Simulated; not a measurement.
# AlB3O6: a trial structure relaxed, part 2 of 3

The task: take a trial cell of AlB3O6 to zero force and stress.

DFT PBE, scalar-relativistic, plane waves, PAW. Earlier steps stand in the parts before.

## (5) Relaxation on the finer mesh

The end of the coarse run is made exact in the group found at a tolerance of 0.06 Å and reduced to its primitive cell. 

input.yaml reads:

```yaml
crystal:
  lattice:
    - [0.0, 3.4498182222, 3.4498182222]
    - [3.4498182222, 0.0, 3.4498182222]
    - [3.4498182222, 3.4498182222, 0.0]
  atoms:
    - { symbol: Al, position: [0.0, 0.0, 0.0] }
    - { symbol: B, position: [0.75, 0.75, 0.75] }
    - { symbol: B, position: [0.25, 0.25, 0.25] }
    - { symbol: B, position: [0.5, 0.5, 0.5] }
    - { symbol: O, position: [0.734763954, 0.265236046, 0.265236046] }
    - { symbol: O, position: [0.265236046, 0.265236046, 0.734763954] }
    - { symbol: O, position: [0.265236046, 0.734763954, 0.734763954] }
    - { symbol: O, position: [0.265236046, 0.734763954, 0.265236046] }
    - { symbol: O, position: [0.734763954, 0.265236046, 0.734763954] }
    - { symbol: O, position: [0.734763954, 0.734763954, 0.265236046] }
basis:
  ecutwfc: 420
kpoints:
  mp_grid: { grid: [10, 10, 10] }
hamiltonian:
  xc: pbe
scf:
  occupations: { method: gaussian, width: 0.1 }
output:
  forces: true
  stress: true
  eigenvalues: true
  write_density: true
  write_potential: true
  elf: true
  volumetric_format: npy
relax:
  adjacent_minimum: "off"
  f_tol: 0.01
  max_steps: 80
  cell: { stress_tol: 0.05 }
```

Launch:

```bash
$ dft run input.yaml --threads 1 --pin off --max-ram 2048MiB --backend cpu --events-out ev --progress --plain --runs-dir out
```

The log of the run:

```text
Warning: RAYON_NUM_THREADS=1 ignored (pool sized by the plan → 1); use --threads N
Engine: dft, aarch64-unknown-linux-gnu
Pseudopotentials: kind: paw
Pseudopotential: Al, paw, valence charge 3, recommended cutoff 420 eV (normal), Al.paw
Pseudopotential: B, paw, valence charge 3, recommended cutoff 420 eV (normal), B.paw
Pseudopotential: O, paw, valence charge 6, recommended cutoff 420 eV (normal), O.paw
Functional definition: PBE
  parameter kappa = 0.804
  parameter beta = 0.06672455060314922
  exchange = pbe_x(kappa = kappa, mu = beta*pi^2/3)
  correlation = pbe_c(beta = beta)
Crystal: 10 atoms, lattice volume = 82.114 Å³
Basis set: ecut = 420 eV, 1639 PW (Γ), exchange–correlation on 72×72×72 points (8 copies of the dense FFT grid, shifted against one another)
Bands: 34, of which v1, the nominal top of the filled ones, is band 24 counted from 1 (23 counted from 0)
Symmetry: 48 space group operations
Space group: Fm-3m (ITA 225), of the structure as read, at distance tolerance 4.3e-5 Å
k-points: 47 of 1000
Non-local potential: Al, projectors of the file, l = 0: 2, l = 1: 2, l = 2: 1
Non-local potential: B, projectors of the file, l = 0: 2, l = 1: 2, l = 2: 1
Non-local potential: O, projectors of the file, l = 0: 2, l = 1: 2, l = 2: 1
PAW form: soft (Blöchl's): semilocal exchange-correlation on the pseudo side does not see the compensation charge
PAW one-centre angular grid: Al, 110 points (default); XC on 64 Gauss nodes
PAW one-centre angular grid: B, 110 points (default); XC on 64 Gauss nodes
PAW one-centre angular grid: O, 110 points (default); XC on 64 Gauss nodes
Initial density: superposition of atomic densities (neutral atoms: chi_scale 0, normalization atom), corrected by the library's trained network
Initial wavefunctions: pseudopotential atomic-orbital guess
Functional: x = pbe(κ = 0.804, μ = 0.2195149727645171), c = pbe(β = 0.06672455060314922)
SCF iter   1: F=—  HF=-4394.552621 eV  |F-HF|=—  |Δ(HF+E_count)|=         —  Δρ=7.08e-3  dr2=3.63e-2  ethr=1.77e-3  ⟨swp⟩=5.4  Hψ=6262  notcnv=0  defer=65
preconditioner: auto → Kerker (q_TF=auto, 2.495 Å⁻¹)  [metal: Δε(μ)=0.011 eV  Ē_g=11.880 eV  σ=0.100 eV  W_gap=0.06  n_scr=14 (ndim 8)  ℏωp=28.4 eV  f_vac=0.000  D(μ)=6.33/eV (n_scr^D=64)]
SCF iter   2: F=—  HF=-4394.547331 eV  |F-HF|=—  |Δ(HF+E_count)|=   5.29e-3  Δρ=3.62e-3  dr2=9.66e-3  ethr=7.56e-5  ⟨swp⟩=1.1  Hψ=1979  notcnv=0  defer=88
SCF iter   3: F=—  HF=-4394.545207 eV  |F-HF|=—  |Δ(HF+E_count)|=   2.12e-3  Δρ=6.75e-4  dr2=5.80e-4  ethr=2.01e-5  ⟨swp⟩=2.3  Hψ=2540  notcnv=0  defer=88
SCF iter   4: F=—  HF=-4394.545055 eV  |F-HF|=—  |Δ(HF+E_count)|=   1.52e-4  Δρ=1.92e-4  dr2=4.27e-5  ethr=1.21e-6  ⟨swp⟩=2.0  Hψ=2560  notcnv=0  defer=88
SCF iter   5: F=—  HF=-4394.545153 eV  |F-HF|=—  |Δ(HF+E_count)|=   9.80e-5  Δρ=3.43e-5  dr2=7.84e-7  ethr=8.89e-8  ⟨swp⟩=2.1  Hψ=2465  notcnv=0  defer=88
SCF iter   6: F=-4394.545153 eV  HF=-4394.545153 eV  |F-HF|=7.91e-9  |Δ(HF+E_count)|=   1.23e-7  Δρ=5.70e-6  dr2=2.57e-8  ethr=2.08e-10  ⟨swp⟩=13.3  Hψ=10967  notcnv=0
SCF 1 converged in 6 iterations: F = -4394.545153 eV  dr2 = 2.57e-8
relax step   1: F+E_penalty+E_count = -4394.54515335 eV  Δ(F+E_penalty+E_count) = +0.000e0 eV  max|allowed force component| = 5.149e-2 eV/Å  Δτ_max = 0.0000 Å  P = -0.674 GPa  Ω = 82.114 Å³  (6 SCF iters, dr2 threshold 1.00e-7 eV, accepted)
Crystal: 10 atoms, lattice volume = 81.969 Å³
Initial density: handed on by an earlier stage of this run
Initial wavefunctions: those handed on with the density
iter 1 solved again at ethr=6.60e-7 eV; its pass at ethr=3.10e-3 eV (dr2=3.17e-4 eV) is discarded
SCF iter   1: F=—  HF=-4394.546550 eV  |F-HF|=—  |Δ(HF+E_count)|=         —  Δρ=5.35e-4  dr2=3.15e-4  ethr=6.60e-7  ⟨swp⟩=1.0  Hψ=5901  notcnv=0
preconditioner: auto → Kerker (q_TF=auto, 2.495 Å⁻¹)  [metal: Δε(μ)=0.011 eV  Ē_g=11.867 eV  σ=0.100 eV  W_gap=0.06  n_scr=14 (ndim 8)  ℏωp=28.4 eV  f_vac=0.000  D(μ)=6.35/eV (n_scr^D=64)]
SCF iter   2: F=—  HF=-4394.546606 eV  |F-HF|=—  |Δ(HF+E_count)|=   5.61e-5  Δρ=2.31e-4  dr2=7.13e-5  ethr=6.57e-7  ⟨swp⟩=1.0  Hψ=1598  notcnv=0
SCF iter   3: F=—  HF=-4394.546590 eV  |F-HF|=—  |Δ(HF+E_count)|=   1.63e-5  Δρ=5.24e-5  dr2=3.89e-6  ethr=1.49e-7  ⟨swp⟩=1.0  Hψ=1598  notcnv=0
iter 4 did not close the SCF: its close was put off for the readings that it lacked (scf_convergence_deferred on its scf_iter line)
SCF iter   4: F=-4394.546589 eV  HF=-4394.546589 eV  |F-HF|=9.19e-8  |Δ(HF+E_count)|=   1.24e-6  Δρ=1.32e-5  dr2=1.86e-7  ethr=8.09e-9  ⟨swp⟩=2.4  Hψ=2679  notcnv=0
iter 5 did not close the SCF: its close was put off for the readings that it lacked (scf_convergence_deferred on its scf_iter line)
SCF iter   5: F=-4394.546589 eV  HF=-4394.546589 eV  |F-HF|=5.60e-9  |Δ(HF+E_count)|=   5.56e-8  Δρ=3.33e-6  dr2=1.27e-8  ethr=3.87e-10  ⟨swp⟩=2.7  Hψ=2548  notcnv=0
SCF iter   6: F=-4394.546589 eV  HF=-4394.546589 eV  |F-HF|=9.82e-11  |Δ(HF+E_count)|=   2.85e-9  Δρ=5.37e-7  dr2=2.56e-10  ethr=2.66e-11  ⟨swp⟩=5.0  Hψ=8025  notcnv=0
SCF 2 converged in 6 iterations: F = -4394.546589 eV  dr2 = 2.56e-10
relax step   2: F+E_penalty+E_count = -4394.54658856 eV  Δ(F+E_penalty+E_count) = -1.435e-3 eV  max|allowed force component| = 3.088e-2 eV/Å  Δτ_max = 0.0006 Å  P = -0.353 GPa  Ω = 81.969 Å³  energy of the carried Pulay correction = +8.328e-4 eV  (6 SCF iters, dr2 threshold 1.00e-6 eV, accepted)
Crystal: 10 atoms, lattice volume = 81.807 Å³
iter 1 solved again at ethr=8.70e-7 eV; its pass at ethr=3.10e-3 eV (dr2=4.18e-4 eV) is discarded
SCF iter   1: F=—  HF=-4394.547750 eV  |F-HF|=—  |Δ(HF+E_count)|=         —  Δρ=6.14e-4  dr2=4.17e-4  ethr=8.70e-7  ⟨swp⟩=1.0  Hψ=5907  notcnv=0
preconditioner: auto → Kerker (q_TF=auto, 2.496 Å⁻¹)  [metal: Δε(μ)=0.011 eV  Ē_g=11.881 eV  σ=0.100 eV  W_gap=0.06  n_scr=14 (ndim 8)  ℏωp=28.4 eV  f_vac=0.000  D(μ)=6.32/eV (n_scr^D=64)]
SCF iter   2: F=—  HF=-4394.547686 eV  |F-HF|=—  |Δ(HF+E_count)|=   6.43e-5  Δρ=2.67e-4  dr2=9.57e-5  ethr=8.68e-7  ⟨swp⟩=1.0  Hψ=1598  notcnv=0
SCF iter   3: F=—  HF=-4394.547768 eV  |F-HF|=—  |Δ(HF+E_count)|=   8.27e-5  Δρ=5.99e-5  dr2=5.25e-6  ethr=1.99e-7  ⟨swp⟩=1.0  Hψ=1598  notcnv=0
iter 4 did not close the SCF: its close was put off for the readings that it lacked (scf_convergence_deferred on its scf_iter line)
SCF iter   4: F=-4394.547767 eV  HF=-4394.547767 eV  |F-HF|=1.24e-7  |Δ(HF+E_count)|=   1.64e-6  Δρ=1.53e-5  dr2=2.50e-7  ethr=1.09e-8  ⟨swp⟩=2.9  Hψ=2764  notcnv=0
iter 5 did not close the SCF: its close was put off for the readings that it lacked (scf_convergence_deferred on its scf_iter line)
SCF iter   5: F=-4394.547767 eV  HF=-4394.547767 eV  |F-HF|=7.02e-9  |Δ(HF+E_count)|=   7.54e-8  Δρ=3.77e-6  dr2=1.61e-8  ethr=5.21e-10  ⟨swp⟩=2.6  Hψ=2441  notcnv=0
SCF iter   6: F=-4394.547767 eV  HF=-4394.547767 eV  |F-HF|=8.46e-11  |Δ(HF+E_count)|=   3.61e-9  Δρ=5.71e-7  dr2=2.79e-10  ethr=3.36e-11  ⟨swp⟩=5.2  Hψ=8191  notcnv=0
SCF 3 converged in 6 iterations: F = -4394.547767 eV  dr2 = 2.79e-10
relax step   3: F+E_penalty+E_count = -4394.54776663 eV  Δ(F+E_penalty+E_count) = -1.178e-3 eV  max|allowed force component| = 2.976e-4 eV/Å  Δτ_max = 0.0008 Å  P = +0.004 GPa  Ω = 81.807 Å³  energy of the carried Pulay correction = +1.762e-3 eV  (6 SCF iters, dr2 threshold 3.11e-7 eV, accepted)
Initial wavefunctions: pseudopotential atomic-orbital guess (no wavefunctions were taken with the density)
iter 1 solved again at ethr=4.80e-8 eV; its pass at ethr=3.10e-3 eV (dr2=2.30e-5 eV) is discarded
SCF iter   1: F=—  HF=-4394.545910 eV  |F-HF|=—  |Δ(HF+E_count)|=         —  Δρ=3.78e-5  dr2=1.86e-7  ethr=4.80e-8  ⟨swp⟩=3.1  Hψ=10790  notcnv=0
preconditioner: auto → Kerker (q_TF=auto, 2.496 Å⁻¹)  [metal: Δε(μ)=0.011 eV  Ē_g=11.877 eV  σ=0.100 eV  W_gap=0.06  n_scr=14 (ndim 8)  ℏωp=28.4 eV  f_vac=0.000  D(μ)=6.33/eV (n_scr^D=64)]
SCF iter   2: F=—  HF=-4394.546014 eV  |F-HF|=—  |Δ(HF+E_count)|=   1.05e-4  Δρ=1.83e-5  dr2=3.33e-8  ethr=3.88e-10  ⟨swp⟩=2.1  Hψ=2699  notcnv=0
SCF iter   3: F=—  HF=-4394.546015 eV  |F-HF|=—  |Δ(HF+E_count)|=   6.84e-8  Δρ=3.15e-6  dr2=1.25e-9  ethr=6.94e-11  ⟨swp⟩=2.0  Hψ=2715  notcnv=0
iter 4 did not close the SCF: its close was put off for the readings that it lacked (scf_convergence_deferred on its scf_iter line)
SCF iter   4: F=-4394.546015 eV  HF=-4394.546015 eV  |F-HF|=6.37e-12  |Δ(HF+E_count)|=   2.48e-9  Δρ=3.08e-7  dr2=5.02e-11  ethr=2.61e-12  ⟨swp⟩=3.0  Hψ=3112  notcnv=0
iter 5 did not close the SCF: its close was put off for the readings that it lacked (scf_convergence_deferred on its scf_iter line)
SCF iter   5: F=-4394.546015 eV  HF=-4394.546015 eV  |F-HF|=3.64e-12  |Δ(HF+E_count)|=  6.37e-12  Δρ=5.84e-8  dr2=3.69e-12  ethr=1.00e-12  ⟨swp⟩=1.0  Hψ=1598  notcnv=0
iter 6 did not close the SCF: its close was put off for the readings that it lacked (scf_convergence_deferred on its scf_iter line)
SCF iter   6: F=-4394.546015 eV  HF=-4394.546015 eV  |F-HF|=0.00e0  |Δ(HF+E_count)|=  9.09e-13  Δρ=1.18e-8  dr2=8.87e-14  ethr=1.00e-12  ⟨swp⟩=1.0  Hψ=1598  notcnv=0
iter 7 did not close the SCF: its close was put off for the readings that it lacked (scf_convergence_deferred on its scf_iter line)
SCF iter   7: F=-4394.546015 eV  HF=-4394.546015 eV  |F-HF|=9.09e-13  |Δ(HF+E_count)|=  9.09e-13  Δρ=3.80e-9  dr2=7.21e-15  ethr=1.00e-12  ⟨swp⟩=1.0  Hψ=1598  notcnv=0
SCF iter   8: F=-4394.546015 eV  HF=-4394.546015 eV  |F-HF|=1.82e-12  |Δ(HF+E_count)|=    0.00e0  Δρ=8.40e-10  dr2=5.60e-16  ethr=1.00e-12  ⟨swp⟩=2.0  Hψ=4251  notcnv=0
SCF 4 converged in 8 iterations: F = -4394.546015 eV  dr2 = 5.60e-16
relax step   4: F+E_penalty+E_count = -4394.54601451 eV  Δ(F+E_penalty+E_count) = +1.752e-3 eV  max|allowed force component| = 2.102e-4 eV/Å  Δτ_max = 0.0000 Å  P = -0.035 GPa  Ω = 81.807 Å³  stress off target by 3.51e-2 GPa  SCF on the basis re-selected at this cell (its energy is not comparable with the rows above)  (8 SCF iters)
basis re-selected at this cell: Δ(F+E_penalty+E_count) = +1.752e-3 eV, ΔP = -0.039 GPa vs the last step (what re-selecting the basis moved, of the pressure what is left beyond the Pulay correction that the steps carried, after the strain that the cell walked since its last selection, with what the two solves' SCF thresholds leave and, on support functions, any second-order correction that the steps lacked; it is no measure of the basis error at this ecutwfc). This SCF's stress stands 3.51e-2 GPa from its target on what of the cell is left free (relax.cell.stress_tol is 5.00e-2 GPa) and its largest allowed force component is 2.10e-4 eV/Å (relax.f_tol is 1.00e-2 eV/Å): within both
SCF converged after 8 iterations
Free energy (F): -4394.546015 eV
Harris-Foulkes:  -4394.546015 eV  (|F-HF|=1.82e-12)
Internal energy: -4394.514349 eV  (E = F + TS)
E sigma→0 (E₀):  -4394.530182 eV
Entropy (-TS):   -0.031666 eV (-3.167 meV/atom)
Fermi energy:    6.963964 eV
--- Per-component energies (eV) ---
  E_band       = -9.493512
  E_kinetic    = 1188.377563
  E_local      = -2072.916042  (includes V_loc(G=0)·N_el)
  E_nonlocal   = 339.784522
  E_hartree    = 725.852915
  E_xc         = -567.453901
  E_vxc        = -693.948125  (∫ρ·V_xc dr)
  E_paw        = -1648.384530  (= ΣΔE_a)
  E_vpaw       = -222.511834  (= ΣTr[D̂ρ^β])
  E_aug_tail   = 0.014575  (compensation charges beyond the density's cutoff)
  E_ewald      = -2359.789451
  E_smearing   = -0.031666  (= −TS)
  E_closure    = 0.000000  (closes the sum)
  Σ components = -4394.546015   (vs F -4394.546015, Δ=0.00e0)
--- Forces (eV/Å), atoms counted from 1 ---
  atom   1  Al     0.00000000    -0.00000000    -0.00000000
  atom   2  B     -0.00000000    -0.00000000    -0.00000000
  atom   3  B      0.00000000     0.00000000     0.00000000
  atom   4  B      0.00000000    -0.00000000    -0.00000000
  atom   5  O     -0.00021023     0.00000000    -0.00000000
  atom   6  O      0.00000000    -0.00000000    -0.00021023
  atom   7  O      0.00021023    -0.00000000     0.00000000
  atom   8  O      0.00000000    -0.00021023     0.00000000
  atom   9  O     -0.00000000     0.00021023    -0.00000000
  atom  10  O     -0.00000000     0.00000000     0.00021023
  max |Σ_I F_I| component: 1.73e-17 eV/Å
--- Stress (GPa, compression-positive) ---
       -0.035148       0.000000       0.000000
        0.000000      -0.035148       0.000000
        0.000000      -0.000000      -0.035148
  P = ⅓ Tr σ = -0.0351 GPa (-0.351 kbar)
--- Band table (eV; the first three rows and the last of 47) ---
  k-point 0: bands = ["-13.7591", "-10.8376", "-10.8376", "-10.8376", "-9.4027", "-9.4027", "-3.0448", "-0.0333", "-0.0333", "-0.0333", "0.9607", "0.9607", "0.9607", "3.4685", "3.6646", "5.5052", "5.5052", "5.6768", "5.6768", "5.6768", "5.8596", "5.8596", "5.8596", "7.5057", "7.5057", "7.5057", "12.1447", "12.1447", "12.1447", "12.2224", "12.2224", "12.2224", "14.8879", "17.9531"]
  k-point 1: bands = ["-13.7135", "-10.9291", "-10.8210", "-10.8210", "-9.4397", "-9.4397", "-2.9256", "-0.1154", "0.0741", "0.0741", "0.8610", "1.0417", "1.0417", "3.5842", "3.7456", "5.3444", "5.3444", "5.6677", "5.6677", "5.7410", "5.8212", "5.8212", "5.8929", "7.4231", "7.4231", "7.4634", "11.9499", "12.0534", "12.0956", "12.0956", "12.1818", "12.1818", "15.0279", "17.9514"]
  k-point 2: bands = ["-13.5809", "-11.1770", "-10.7733", "-10.7733", "-9.5401", "-9.5401", "-2.6040", "-0.3251", "0.3775", "0.3775", "0.6942", "1.2746", "1.2746", "3.2622", "4.4375", "4.9601", "4.9601", "5.3619", "5.3619", "5.9155", "5.9155", "5.9896", "6.0168", "7.2181", "7.2181", "7.3423", "11.4139", "11.5805", "11.9796", "11.9796", "12.0774", "12.0774", "15.3912", "17.9264"]
  k-point 46: bands = ["-12.8221", "-11.5001", "-11.1607", "-11.0952", "-10.0568", "-9.5894", "-0.5622", "0.1109", "0.4242", "0.5610", "0.9672", "1.1696", "3.4252", "3.6412", "3.6507", "3.7886", "3.9002", "4.9224", "5.2064", "5.2593", "5.6102", "5.6391", "6.3474", "6.9419", "7.5285", "7.8044", "10.1398", "10.3523", "10.7895", "10.7904", "11.2963", "11.3370", "18.1911", "18.6850"]
--- Relaxed structure (3 steps of the walk, 3 accepted, 1 SCFs on fresh bases) ---
  F+E_penalty+E_count = -4394.54601451 eV   max|allowed force component| = 2.102e-4 eV/Å   (the final SCF, on the basis selected at the relaxed cell)
  cell:  # Å, volume = 81.8075 Å³
    - [-3.8215290246716928e-34, 3.4455167772226223, 3.4455167772226223]
    - [3.4455167772226223, -5.254602408923577e-34, 3.4455167772226223]
    - [3.4455167772226223, 3.4455167772226223, -5.636755311390747e-34]
  atoms:
    - { symbol: Al, position: [-1.7285293208485368e-20, -1.5713902916804884e-21, 1.0999732041763411e-20] }
    - { symbol: B, position: [0.75, 0.75, 0.75] }
    - { symbol: B, position: [0.25, 0.25, 0.25] }
    - { symbol: B, position: [0.5, 0.5, 0.5] }
    - { symbol: O, position: [0.7349575293836755, 0.26504247061632447, 0.26504247061632447] }
    - { symbol: O, position: [0.26504247061632447, 0.26504247061632447, 0.7349575293836755] }
    - { symbol: O, position: [0.26504247061632447, 0.7349575293836755, 0.7349575293836756] }
    - { symbol: O, position: [0.26504247061632447, 0.7349575293836755, 0.26504247061632447] }
    - { symbol: O, position: [0.7349575293836755, 0.26504247061632447, 0.7349575293836756] }
    - { symbol: O, position: [0.7349575293836755, 0.7349575293836755, 0.26504247061632447] }
```

Run time: 38 s. Hardware: 1 thread of Arm Neoverse V1, shared host; peak memory 0.41 GiB.

Step by step:

| step | energy from step 1 (eV/cell) | largest force component (eV/Å) | pressure (GPa) | volume (Å³) |
| --- | --- | --- | --- | --- |
| 1 | 0.0000 | 0.0515 | -0.67 | 82.11 |
| 2 | -0.0014 | 0.0309 | -0.35 | 81.97 |
| 3 | -0.0026 | 0.0003 | 0.00 | 81.81 |
| 4 | -0.0009 | 0.0002 | -0.04 | 81.81 |

Step 1 is the start. Step 4 repeats the geometry before it on a plane-wave basis chosen anew for that cell, so its energy need not be comparable with the rows above.

Lengths and angles in the start's conventional setting:

|  | before | after | change |
| --- | --- | --- | --- |
| a (Å) | 6.900 | 6.891 | -0.1 % |
| b (Å) | 6.900 | 6.891 | -0.1 % |
| c (Å) | 6.900 | 6.891 | -0.1 % |
| volume (Å³/atom) | 8.21 | 8.18 | -0.4 % |
| shortest distance (Å) | 1.620 | 1.619 | 0.0 % |
| space group (0.01 Å) | Fm-3m | Fm-3m | same |

Forces and stress were held to the start's 48 operations: a distortion of lower symmetry was not tested.

Axes a, b and c in the maps are those of this run's conventional cell (a, b, c = 6.891, 6.891, 6.891 Å).

Density in a lattice plane of the grid's cell (edges 6.89 and 6.89 Å, at 0.000 of the third edge), which holds Al and B and O.

Ten even steps from '0' (0.05 e/Å³) to '9' (7.54 e/Å³):
```
000013652100000125631000
000001110000100001110000
110000000002320000000001
531000000026862000000013
972000000027972000000027
862000000013531000000026
320000000001110000000002
100001110000000001110000
000125631000000013652100
000149962000000026994100
000125631000000013652100
100001110000000001110000
320000000001110000000002
862000000013531000000026
972000000027972000000027
531000000026862000000013
110000000002320000000001
000001110000100001110000
000013652100000125631000
000026994100000149962000
```
Columns run along the first of these edges and rows up along the second, over one cell in 24 and 20 even steps from the bottom left corner. Atoms in the plane (fractional): Al at (0.00, 0.00), Al at (0.50, 0.50), B at (0.00, 0.50), B at (0.50, 0.00), O at (0.27, 0.00), O at (0.77, 0.50), O at (0.00, 0.27), O at (0.50, 0.77), O at (0.23, 0.50), O at (0.73, 1.00), O at (0.00, 0.73), O at (0.50, 0.23).

ELF in the same plane.

Values, 12 rows by 12 columns:
```
0.11 0.07 0.65 0.81 0.71 0.24 0.60 0.23 0.69 0.81 0.65 0.07
0.87 0.65 0.06 0.18 0.07 0.71 0.84 0.69 0.05 0.18 0.06 0.65
0.33 0.81 0.18 0.03 0.18 0.81 0.33 0.81 0.18 0.03 0.18 0.81
0.84 0.71 0.07 0.18 0.06 0.65 0.87 0.65 0.06 0.18 0.05 0.69
0.60 0.24 0.71 0.81 0.65 0.07 0.11 0.07 0.65 0.81 0.69 0.23
0.00 0.60 0.84 0.33 0.87 0.11 0.02 0.11 0.87 0.33 0.84 0.60
0.60 0.23 0.69 0.81 0.65 0.07 0.11 0.07 0.65 0.81 0.71 0.24
0.84 0.69 0.05 0.18 0.06 0.65 0.87 0.65 0.06 0.18 0.07 0.71
0.33 0.81 0.18 0.03 0.18 0.81 0.33 0.81 0.18 0.03 0.18 0.81
0.87 0.65 0.06 0.18 0.05 0.69 0.84 0.71 0.07 0.18 0.06 0.65
0.11 0.07 0.65 0.81 0.69 0.23 0.60 0.24 0.71 0.81 0.65 0.07
0.02 0.11 0.87 0.33 0.84 0.60 0.00 0.60 0.84 0.33 0.87 0.11
```
Columns run along the first of these edges and rows up along the second, over one cell in 12 and 12 even steps from the bottom left corner. Atoms in the plane (fractional): Al at (0.00, 0.00), Al at (0.50, 0.50), B at (0.00, 0.50), B at (0.50, 0.00), O at (0.27, 0.00), O at (0.77, 0.50), O at (0.00, 0.27), O at (0.50, 0.77), O at (0.23, 0.50), O at (0.73, 1.00), O at (0.00, 0.73), O at (0.50, 0.23).

Both are smooth fields of the valence electrons: close to the nuclei they are not physical.

The highest ELF values outside the cores: 0.88 on the O–B line, 0.7 Å from O; 0.87 on the O–Al line, 0.7 Å from O; 0.80 in the shell around B, 0.7 Å from B.

(Part 2 of 3 ends here.)
